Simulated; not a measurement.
# CCl₂GeN radical: one molecule under many settings

Aim: run CCl₂GeN radical under a spread of inputs, and see what each costs and gives.

Computed with an electronic-structure code, Gaussian basis. Level: the settings change from run to run.

## (1) The molecule

The structure was relaxed beforehand with PBE0-D4 in a triple-zeta def2 set.

5 atoms, charge 0, spin multiplicity 2.

Atoms are counted from 1 here; the program's logs count them from 0.

Bond lengths: N1–C2 1.153 Å, C2–Ge3 1.927 Å, Ge3–Cl4 2.135 Å, Ge3–Cl5 2.135 Å. Angles: N1–C2–Ge3 173.8°, C2–Ge3–Cl4 106.8°, C2–Ge3–Cl5 106.8°, Cl4–Ge3–Cl5 110.5°.

Geometry (Å):

```
N     1.42516   -1.43939    1.26503
C     0.67545   -0.72592    0.75719
Ge   -0.66644    0.48974    0.09638
Cl   -1.75431   -0.55342   -1.41510
Cl    0.36994    2.15539   -0.74491
```

## (2) r2SCAN0/aug-cc-pVTZ

This run has atoms shaken by 0.08 Å.

The input, in.yaml:

```yaml
crystal:
  periodic: [false, false, false]
  atoms:
    - {symbol: N, position_ang: [1.352373, -1.438394, 1.275586]}
    - {symbol: C, position_ang: [0.726327, -0.724280, 0.728883]}
    - {symbol: Ge, position_ang: [-0.705348, 0.608081, 0.008422]}
    - {symbol: Cl, position_ang: [-1.775792, -0.495334, -1.428970]}
    - {symbol: Cl, position_ang: [0.394897, 2.230894, -0.913596]}
basis:
  gaussian: {orbitals: aug-cc-pVTZ}
magnetization: {spin_polarized: true, initial_magnetization: 1}
hamiltonian: {xc: {name: r2SCAN0}}
output: {forces: true}
```

Started as:

```
dft run in.yaml --threads 4 --pin off --events-out ev --progress --plain --max-ram 10444MiB
```

The program printed:

```text
Functional definition: r2SCAN0
  name "r2SCAN0"
  cite "Bursch, Neugebauer, Ehlert & Grimme, J. Chem. Phys. 156, 134105 (2022) doi:10.1063/5.0086040"
  cite "Furness, Kaplan, Ning, Perdew & Sun, J. Phys. Chem. Lett. 11, 8208 (2020) doi:10.1021/acs.jpclett.0c02405"
  cite "Furness, Kaplan, Ning, Perdew & Sun, J. Phys. Chem. Lett. 11, 9248 (2020) doi:10.1021/acs.jpclett.0c03077"
  parent r2scan
  parameter a = 0.25
  parameter k0 = 0.174
  parameter k1 = 0.065
  parameter a1 = 4.9479
  exchange = (1 - a)*r2scan_x(k0 = k0, k1 = k1, a1 = a1) + a*exact_x
  correlation = r2scan_c
1655 factors; their error is unknown
mean field evaluation 1: about -84082.9075 eV, gradient 3.8e1 eV
mean field evaluation 2: about -84047.5746 eV, gradient 8.2e1 eV
mean field evaluation 4: about -84089.0318 eV, gradient 7.6e0 eV
mean field evaluation 8: about -84089.3131 eV, gradient 1.9e-1 eV
mean field evaluation 16: about -84089.5800 eV, gradient 4.1e-3 eV
mean field -84089.58003529 eV, -3090.2350683323 hartree, gradient 1.4e-5 eV, S^2 0.755494; 0 other end points of the search recorded, 0 dependent functions left out
the calculation of the forces begins
reference -84089.58005835 eV, -3090.2350691797 hartree; 40, 39 occupied and 211, 212 virtual orbitals, 1655 factors
Total energy: -84089.58005835 eV, -3090.2350691797 hartree
Atom 0 at     1.352373    -1.438394     1.275586 Å, force     4.555443    -5.088121     3.801516 eV/Å
Atom 1 at     0.726327    -0.724280     0.728883 Å, force    -5.925607     6.351383    -4.353928 eV/Å
Atom 2 at    -0.705348     0.608081     0.008422 Å, force     1.931856    -0.699899     0.542011 eV/Å
Atom 3 at    -1.775792    -0.495334    -1.428970 Å, force    -0.217602    -0.115547    -0.245484 eV/Å
Atom 4 at     0.394897     2.230894    -0.913596 Å, force    -0.344090    -0.447817     0.255885 eV/Å
Dipole moment:    -0.555840     0.438333    -0.117983 e Å
```

It took 15 s on 4 threads of AMD EPYC 7R43, shared host; peak memory 1.2 GiB.

Largest force 9.716 eV/Å, dipole 3.45 D, ⟨S²⟩ 0.755.

## (3) r2SCANh/cc-pVDZ

Set apart from the defaults: charge +1, multiplicity 1, density fitting with def2-universal-jkfit, high accuracy, the search for lower states set to full.

The input, in.yaml:

```yaml
crystal:
  periodic: [false, false, false]
  atoms:
    - {symbol: N, position_ang: [1.425156, -1.439390, 1.265031]}
    - {symbol: C, position_ang: [0.675449, -0.725923, 0.757191]}
    - {symbol: Ge, position_ang: [-0.666442, 0.489745, 0.096383]}
    - {symbol: Cl, position_ang: [-1.754305, -0.553421, -1.415101]}
    - {symbol: Cl, position_ang: [0.369942, 2.155388, -0.744905]}
basis:
  gaussian: {orbitals: cc-pVDZ, fitting: {mean_field: def2-universal-jkfit}}
total_charge: 1
hamiltonian: {xc: {name: r2SCANh}}
accuracy: high
scf: {lower_state_search: full}
output: {forces: true}
```

The command is unchanged.

The program printed, shortened:

```text
Functional definition: r2SCANh
  name "r2SCANh"
  cite "Bursch, Neugebauer, Ehlert & Grimme, J. Chem. Phys. 156, 134105 (2022) doi:10.1063/5.0086040"
  cite "Furness, Kaplan, Ning, Perdew & Sun, J. Phys. Chem. Lett. 11, 8208 (2020) doi:10.1021/acs.jpclett.0c02405"
  cite "Furness, Kaplan, Ning, Perdew & Sun, J. Phys. Chem. Lett. 11, 9248 (2020) doi:10.1021/acs.jpclett.0c03077"
  parent r2scan
[...]
674 factors; integrals over basis functions are off by at most 1.7e-2 eV
[...]
mean field -84076.92164506 eV, -3089.7698810717 hartree, gradient 6.5e-8 eV, S^2 0.000000; 0 other end points of the search recorded, 0 dependent functions left out
[...]
reference -84076.92164555 eV, -3089.7698810895 hartree; 39, 39 occupied and 52, 52 virtual orbitals, 674 factors
Total energy: -84076.92164555 eV, -3089.7698810895 hartree
Atom 0 at     1.425156    -1.439390     1.265031 Å, force     1.396101    -1.268047     0.700894 eV/Å
Atom 1 at     0.675449    -0.725923     0.757191 Å, force    -2.366885     1.890315    -0.139953 eV/Å
Atom 2 at    -0.666442     0.489745     0.096383 Å, force     1.956313    -0.902686    -2.551467 eV/Å
Atom 3 at    -1.754305    -0.553421    -1.415101 Å, force    -0.070786     0.678211     1.128442 eV/Å
Atom 4 at     0.369942     2.155388    -0.744905 Å, force    -0.914743    -0.397793     0.862084 eV/Å
Dipole moment:    -0.450666     0.309463     0.177369 e Å
```

It took 4 s on 4 threads of AMD EPYC 7R43, shared host.

Largest force 3.339 eV/Å.

## (4) r2SCAN/cc-pVTZ

This run has restricted open-shell orbitals, relativity set to none.

in.yaml, as its differences from that of step 3:

```diff
@@ -9,7 +9,4 @@
 basis:
-  gaussian: {orbitals: cc-pVDZ, fitting: {mean_field: def2-universal-jkfit}}
-total_charge: 1
-hamiltonian: {xc: {name: r2SCANh}}
-accuracy: high
-scf: {lower_state_search: full}
-output: {forces: true}
+  gaussian: {orbitals: cc-pVTZ}
+magnetization: {spin_polarized: false, initial_magnetization: 1}
+hamiltonian: {xc: {name: r2SCAN}, pseudopotentials: {relativity: none}}
```

Same command.

The program printed:

```text
Functional definition: r2SCAN
  name "r2SCAN"
  cite "Furness, Kaplan, Ning, Perdew & Sun, J. Phys. Chem. Lett. 11, 8208 (2020) doi:10.1021/acs.jpclett.0c02405"
  cite "Furness, Kaplan, Ning, Perdew & Sun, J. Phys. Chem. Lett. 11, 9248 (2020) doi:10.1021/acs.jpclett.0c03077"
  parent r2scan
  parameter k0 = 0.174
  parameter k1 = 0.065
  parameter a1 = 4.9479
  exchange = r2scan_x(k0 = k0, k1 = k1, a1 = a1)
  correlation = r2scan_c
1242 factors; their error is unknown
mean field evaluation 1: about -84084.7637 eV, gradient 5.2e1 eV
mean field evaluation 2: about -84012.8947 eV, gradient 1.5e2 eV
mean field evaluation 4: about -84090.2378 eV, gradient 2.0e1 eV
mean field evaluation 8: about -84091.0395 eV, gradient 1.1e-1 eV
mean field evaluation 16: about -84091.0163 eV, gradient 4.6e-4 eV
mean field -84091.01631723 eV, -3090.2878507203 hartree, gradient 3.1e-5 eV, S^2 0.750000; 0 other end points of the search recorded, 0 dependent functions left out
reference -84091.01632815 eV, -3090.2878511215 hartree; 40, 39 occupied and 131, 132 virtual orbitals, 1242 factors
Total energy: -84091.01632815 eV, -3090.2878511215 hartree
```

Wall time 4.8 s (4 threads of AMD EPYC 7R43, shared host).

## (5) rPW86-PBE/def2-mTZVP

This run has a point charge of 2.00 e beside it, the search for lower states set to light.

in.yaml, as its differences from that of step 4:

```diff
@@ -9,4 +9,6 @@
 basis:
-  gaussian: {orbitals: cc-pVTZ}
-magnetization: {spin_polarized: false, initial_magnetization: 1}
-hamiltonian: {xc: {name: r2SCAN}, pseudopotentials: {relativity: none}}
+  gaussian: {orbitals: def2-mTZVP, point_charges: [{charge: 2.00, position_ang: [3.977, -0.156, 0.730]}]}
+magnetization: {spin_polarized: true, initial_magnetization: 1}
+hamiltonian: {xc: {name: rPW86-PBE}}
+scf: {lower_state_search: light}
+output: {forces: true}
```

The command is unchanged.

The program printed, shortened:

```text
Functional definition: rPW86-PBE
  name "rPW86-PBE"
  cite "Murray, Lee & Langreth, J. Chem. Theory Comput. 5, 2754 (2009) doi:10.1021/ct900365q"
  cite "Perdew, Burke & Ernzerhof, Phys. Rev. Lett. 77, 3865 (1996) doi:10.1103/PhysRevLett.77.3865"
  parent pbe
[...]
1123 factors; their error is unknown
[...]
mean field -84142.07955168 eV, -3092.1643899742 hartree, gradient 2.1e-5 eV, S^2 0.751414; 0 other end points of the search recorded, 0 dependent functions left out
[...]
reference -84142.07964763 eV, -3092.1643935002 hartree; 40, 39 occupied and 78, 79 virtual orbitals, 1123 factors
Total energy: -84142.07964763 eV, -3092.1643935002 hartree
Atom 0 at     1.425156    -1.439390     1.265031 Å, force     3.158352    -0.508739     0.749923 eV/Å
Atom 1 at     0.675449    -0.725923     0.757191 Å, force    -0.233641     0.686807    -0.868887 eV/Å
Atom 2 at    -0.666442     0.489745     0.096383 Å, force    -2.171447     0.363472     0.172001 eV/Å
Atom 3 at    -1.754305    -0.553421    -1.415101 Å, force    -0.119503    -0.253884    -0.190677 eV/Å
Atom 4 at     0.369942     2.155388    -0.744905 Å, force     0.814204     0.607428    -0.239991 eV/Å
Dipole moment:    -1.408205     0.509452    -0.412106 e Å
```

It took 3.4 s on 4 threads of AMD EPYC 7R43, shared host.

Largest force 3.286 eV/Å, dipole 7.46 D, ⟨S²⟩ 0.751.

## (6) PBEsol/aug-pcseg-2

This run has atoms shaken by 0.08 Å, a grid of angular degree 23, high accuracy.

The input, in.yaml:

```yaml
crystal:
  periodic: [false, false, false]
  atoms:
    - {symbol: N, position_ang: [1.354138, -1.430269, 1.312266]}
    - {symbol: C, position_ang: [0.766100, -0.612985, 0.609568]}
    - {symbol: Ge, position_ang: [-0.623113, 0.462858, 0.117050]}
    - {symbol: Cl, position_ang: [-1.737422, -0.431174, -1.383547]}
    - {symbol: Cl, position_ang: [0.371719, 2.143824, -0.919009]}
basis:
  gaussian: {orbitals: aug-pcseg-2, final_grid: {core_spheres: 8, valence_spheres: 7, degree: 23}}
magnetization: {spin_polarized: true, initial_magnetization: 1}
hamiltonian: {xc: {name: PBEsol}}
accuracy: high
```

The command is unchanged.

The program printed:

```text
Functional definition: PBEsol
  name "PBEsol"
  cite "Perdew et al., Phys. Rev. Lett. 100, 136406 (2008) doi:10.1103/PhysRevLett.100.136406"
  cite "Perdew, Burke & Ernzerhof, Phys. Rev. Lett. 77, 3865 (1996) doi:10.1103/PhysRevLett.77.3865"
  parent pbesol
  exchange = pbesol_x
  correlation = pbesol_c
3758 factors; integrals over basis functions are off by at most 4.3e-9 eV
mean field evaluation 1: about -83975.4200 eV, gradient 4.4e1 eV
mean field evaluation 2: about -83781.2970 eV, gradient 1.5e2 eV
mean field evaluation 4: about -83976.5604 eV, gradient 4.4e1 eV
mean field evaluation 8: about -83985.2057 eV, gradient 2.3e-1 eV
mean field evaluation 16: about -83985.2027 eV, gradient 4.9e-3 eV
mean field evaluation 32: about -83985.2027 eV, gradient 2.2e-7 eV
mean field -83985.20272490 eV, -3086.3992729250 hartree, gradient 4.4e-8 eV, S^2 0.752077; 0 other end points of the search recorded, 0 dependent functions left out
reference -83985.20273194 eV, -3086.3992731839 hartree; 40, 39 occupied and 211, 212 virtual orbitals, 3758 factors
Total energy: -83985.20273194 eV, -3086.3992731839 hartree
```

Wall time 9.5 s (4 threads of AMD EPYC 7R43, shared host); peak memory 1.5 GiB.

⟨S²⟩ 0.752.

## (7) wB97M-V/6-31G*

Set apart from the defaults: charge +1, multiplicity 1, coordinates scaled by 1.25.

The input, in.yaml:

```yaml
crystal:
  periodic: [false, false, false]
  atoms:
    - {symbol: N, position_ang: [1.781445, -1.799237, 1.581289]}
    - {symbol: C, position_ang: [0.844311, -0.907404, 0.946489]}
    - {symbol: Ge, position_ang: [-0.833052, 0.612182, 0.120479]}
    - {symbol: Cl, position_ang: [-2.192881, -0.691776, -1.768876]}
    - {symbol: Cl, position_ang: [0.462427, 2.694236, -0.931131]}
basis:
  gaussian: {orbitals: "6-31G*"}
total_charge: 1
hamiltonian: {xc: {name: wB97M-V}}
output: {forces: true}
```

Same command.

The program printed, shortened:

```text
Functional definition: wB97M-V
  name "wB97M-V"
  cite "Mardirossian & Head-Gordon, J. Chem. Phys. 144, 214110 (2016) doi:10.1063/1.4952647"
  cite "Becke, J. Chem. Phys. 107, 8554 (1997) doi:10.1063/1.475007"
  cite "Vydrov & Van Voorhis, J. Chem. Phys. 133, 244103 (2010) doi:10.1063/1.3521275"
  # Of w^i u^j: cxij and so on, Table III.
[...]
  gx(w, u) = 1 - cx + cx01*u + cx10*w
  gss(w, u) = css00 + css04*u^4 + css10*w + css20*w^2 + css43*w^4*u^3
  gos(w, u) = cos00 + cos10*w + (cos20 + cos21*u)*w^2 + (cos60 + cos61*u)*w^6
[...]
      + integral(e_c_pw_mod_opposite_spin*gos(b97_w_opposite, b97_u_opposite)) + vv10(b, c)
919 factors; integrals over basis functions are off by at most 3.8e-4 eV
216 factors; integrals over basis functions are off by at most 8.6e-6 eV
[...]
mean field -84060.44380794 eV, -3089.1643317267 hartree, gradient 5.8e-5 eV, S^2 0.000000; 4 other end points of the search recorded, 0 dependent functions left out
[...]
reference -84060.44384933 eV, -3089.1643332476 hartree; 39, 39 occupied and 64, 64 virtual orbitals, 919 factors
Total energy: -84060.44384933 eV, -3089.1643332476 hartree
Atom 0 at     1.781445    -1.799237     1.581289 Å, force    -8.881430     8.415612    -5.868669 eV/Å
Atom 1 at     0.844311    -0.907404     0.946489 Å, force     6.716053    -6.493639     4.962720 eV/Å
Atom 2 at    -0.833052     0.612182     0.120479 Å, force     2.356627    -1.103196    -3.009483 eV/Å
Atom 3 at    -2.192881    -0.691776    -1.768876 Å, force     1.523672     1.655487     2.468603 eV/Å
Atom 4 at     0.462427     2.694236    -0.931131 Å, force    -1.714922    -2.474265     1.446829 eV/Å
Dipole moment:    -0.342848     0.145675     0.497672 e Å
```

Wall time 6.5 s (4 threads of AMD EPYC 7R43, shared host).

Largest force 13.570 eV/Å.

## (8) revPBE0/cc-pVTZ-DK

Set apart from the defaults: atoms shaken by 0.15 Å.

The input, in.yaml:

```yaml
crystal:
  periodic: [false, false, false]
  atoms:
    - {symbol: N, position_ang: [1.319904, -1.157073, 1.399048]}
    - {symbol: C, position_ang: [0.638969, -0.753763, 0.763925]}
    - {symbol: Ge, position_ang: [-0.880858, 0.314359, -0.013604]}
    - {symbol: Cl, position_ang: [-1.920727, -0.569854, -1.623302]}
    - {symbol: Cl, position_ang: [0.115282, 2.096499, -0.460026]}
basis:
  gaussian: {orbitals: cc-pVTZ-DK}
magnetization: {spin_polarized: true, initial_magnetization: 1}
hamiltonian: {xc: {name: revPBE0}}
```

The command is unchanged.

The program printed, shortened:

```text
Functional definition: revPBE0
  name "revPBE0"
  cite "Zhang & Yang, Phys. Rev. Lett. 80, 890 (1998) doi:10.1103/PhysRevLett.80.890"
  cite "Adamo & Barone, J. Chem. Phys. 110, 6158 (1999) doi:10.1063/1.478522"
  cite "Perdew, Burke & Ernzerhof, Phys. Rev. Lett. 77, 3865 (1996) doi:10.1103/PhysRevLett.77.3865"
[...]
1382 factors; their error is unknown
[...]
mean field -84754.37198375 eV, -3114.6657218261 hartree, gradient 3.0e-5 eV, S^2 0.753192; 0 other end points of the search recorded, 0 dependent functions left out
reference -84754.37201642 eV, -3114.6657230267 hartree; 40, 39 occupied and 131, 132 virtual orbitals, 1382 factors
Total energy: -84754.37201642 eV, -3114.6657230267 hartree
Relativity: scalar
```

Run time: 4 s. Hardware: 4 threads of AMD EPYC 7R43, shared host; peak memory 0.72 GiB.

⟨S²⟩ 0.753.

## (9) PBE-QIDH/cc-pVTZ

Set apart from the defaults: charge +1, multiplicity 1, the search for lower states set to off.

The input, in.yaml:

```yaml
crystal:
  periodic: [false, false, false]
  atoms:
    - {symbol: N, position_ang: [1.425156, -1.439390, 1.265031]}
    - {symbol: C, position_ang: [0.675449, -0.725923, 0.757191]}
    - {symbol: Ge, position_ang: [-0.666442, 0.489745, 0.096383]}
    - {symbol: Cl, position_ang: [-1.754305, -0.553421, -1.415101]}
    - {symbol: Cl, position_ang: [0.369942, 2.155388, -0.744905]}
basis:
  gaussian: {orbitals: cc-pVTZ}
total_charge: 1
hamiltonian: {xc: {name: PBE-QIDH}}
scf: {lower_state_search: off}
output: {forces: true}
```

Launched as before.

The program printed, shortened:

```text
Functional definition: PBE-QIDH
  name "PBE-QIDH"
  cite "Brémond, Sancho-García, Pérez-Jiménez & Adamo, J. Chem. Phys. 141, 031101 (2014) doi:10.1063/1.4890314"
  cite "Perdew, Burke & Ernzerhof, Phys. Rev. Lett. 77, 3865 (1996) doi:10.1103/PhysRevLett.77.3865"
[...]
1062 factors; integrals over basis functions are off by at most 5.5e-4 eV
[...]
mean field -84042.38994494 eV, -3088.5008644988 hartree, gradient 7.6e-6 eV, S^2 0.000000; 0 other end points of the search recorded, 0 dependent functions left out
21 core orbitals not correlated: weight in the atoms' cores, before any rotation towards them, 1.000 or more for the frozen orbitals, at most 0.000 for the correlated occupied ones
reference -84042.38995513 eV, -3088.5008648731 hartree; 18, 18 occupied and 132, 132 virtual orbitals, 1062 factors
second order -27.21183183 eV of doubles, -0.00000000 eV of singles
[...]
Total energy: -84051.46056574 eV, -3088.8342036647 hartree
Atom 0 at     1.425156    -1.439390     1.265031 Å, force     0.602836    -0.516974     0.179091 eV/Å
Atom 1 at     0.675449    -0.725923     0.757191 Å, force    -1.925327     1.430338     0.319910 eV/Å
Atom 2 at    -0.666442     0.489745     0.096383 Å, force     2.426851    -1.083638    -3.311308 eV/Å
Atom 3 at    -1.754305    -0.553421    -1.415101 Å, force     0.165720     1.000491     1.632696 eV/Å
Atom 4 at     0.369942     2.155388    -0.744905 Å, force    -1.270079    -0.830216     1.179611 eV/Å
Dipole moment:    -0.530473     0.378968     0.149354 e Å
Checks for a lower state left out: starts, cluster_reference, orbital_swaps, neighbouring_geometries, increment
```

Run time: 7 s. Hardware: 4 threads of AMD EPYC 7R43, shared host; peak memory 0.58 GiB.

Largest force 4.246 eV/Å.

## (10) B97M-V/x2c-TZVPPall

Options: atoms shaken by 0.03 Å, the search for lower states set to light.

The input, in.yaml:

```yaml
crystal:
  periodic: [false, false, false]
  atoms:
    - {symbol: N, position_ang: [1.436918, -1.474681, 1.269522]}
    - {symbol: C, position_ang: [0.689716, -0.757802, 0.757408]}
    - {symbol: Ge, position_ang: [-0.695562, 0.436018, 0.128084]}
    - {symbol: Cl, position_ang: [-1.759194, -0.578138, -1.396581]}
    - {symbol: Cl, position_ang: [0.392055, 2.189133, -0.770816]}
basis:
  gaussian: {orbitals: x2c-TZVPPall}
magnetization: {spin_polarized: true, initial_magnetization: 1}
hamiltonian: {xc: {name: B97M-V}}
scf: {lower_state_search: light}
output: {forces: true}
```

Launched as before.

The program printed, shortened:

```text
Functional definition: B97M-V
  name "B97M-V"
  cite "Mardirossian & Head-Gordon, J. Chem. Phys. 142, 074111 (2015) doi:10.1063/1.4907719"
  cite "Becke, J. Chem. Phys. 107, 8554 (1997) doi:10.1063/1.475007"
  cite "Vydrov & Van Voorhis, J. Chem. Phys. 133, 244103 (2010) doi:10.1063/1.3521275"
  # Of w^i u^j: cxij and so on, Table III.
[...]
  gx(w, u) = cx00 + cx01*u + cx02*u^2 + (cx10 + cx11*u)*w
  gss(w, u) = css00 + css02*u^2 + css10*w + (css32*w^3 + css42*w^4)*u^2
  gos(w, u) = cos00 + cos01*u + cos03*u^3 + cos10*w + cos32*w^3*u^2
[...]
      + integral(e_c_pw_mod_opposite_spin*gos(b97_w_opposite, b97_u_opposite)) + vv10(b, c)
1309 factors; their error is unknown
[...]
mean field -84744.24235498 eV, -3114.2934648349 hartree, gradient 5.4e-5 eV, S^2 0.752568; 0 other end points of the search recorded, 0 dependent functions left out
[...]
reference -84744.24240288 eV, -3114.2934665952 hartree; 40, 39 occupied and 154, 155 virtual orbitals, 1309 factors
Total energy: -84744.24240288 eV, -3114.2934665952 hartree
Relativity: scalar
Atom 0 at     1.436918    -1.474681     1.269522 Å, force    -0.037811     0.067721    -0.043946 eV/Å
Atom 1 at     0.689716    -0.757802     0.757408 Å, force    -0.032289    -0.056340     0.026072 eV/Å
Atom 2 at    -0.695562     0.436018     0.128084 Å, force     0.842958     1.136072    -0.310260 eV/Å
Atom 3 at    -1.759194    -0.578138    -1.396581 Å, force    -0.152778    -0.167477    -0.198749 eV/Å
Atom 4 at     0.392055     2.189133    -0.770816 Å, force    -0.620080    -0.979977     0.526883 eV/Å
Dipole moment:    -0.495917     0.217237     0.009618 e Å
```

Wall time 8.5 s (4 threads of AMD EPYC 7R43, shared host); peak memory 0.47 GiB.

Largest force 1.448 eV/Å, dipole 2.60 D, ⟨S²⟩ 0.753.

## (11) The runs in one table

```
               level  charge  multiplicity               geometry  functions  energy (eV)   time
 r2SCAN0/aug-cc-pVTZ       0             2                 shaken        251   -84089.580   15 s
     r2SCANh/cc-pVDZ       1             1                relaxed         91   -84076.922    4 s
      r2SCAN/cc-pVTZ       0             2                relaxed        171   -84091.016  4.8 s
rPW86-PBE/def2-mTZVP       0             2  relaxed, point charge        118   -84142.080  3.4 s
  PBEsol/aug-pcseg-2       0             2                 shaken        251   -83985.203  9.5 s
      wB97M-V/6-31G*       1             1                 scaled        103   -84060.444  6.5 s
  revPBE0/cc-pVTZ-DK       0             2                 shaken        171   -84754.372    4 s
    PBE-QIDH/cc-pVTZ       1             1                relaxed        171   -84051.461    7 s
 B97M-V/x2c-TZVPPall       0             2                 shaken        194   -84744.242  8.5 s
```

## (12) What came out

| quantity | value |
| --- | --- |
| runs | 9 |
| quickest | rPW86-PBE/def2-mTZVP, 3.4 s |
| slowest | r2SCAN0/aug-cc-pVTZ, 15 s |

The runs differ in state or geometry as well as level, so their energies can't be set against each other. r2SCAN0/aug-cc-pVTZ took 4 times as long as rPW86-PBE/def2-mTZVP. The jobs differ in tasks and options as well as level.
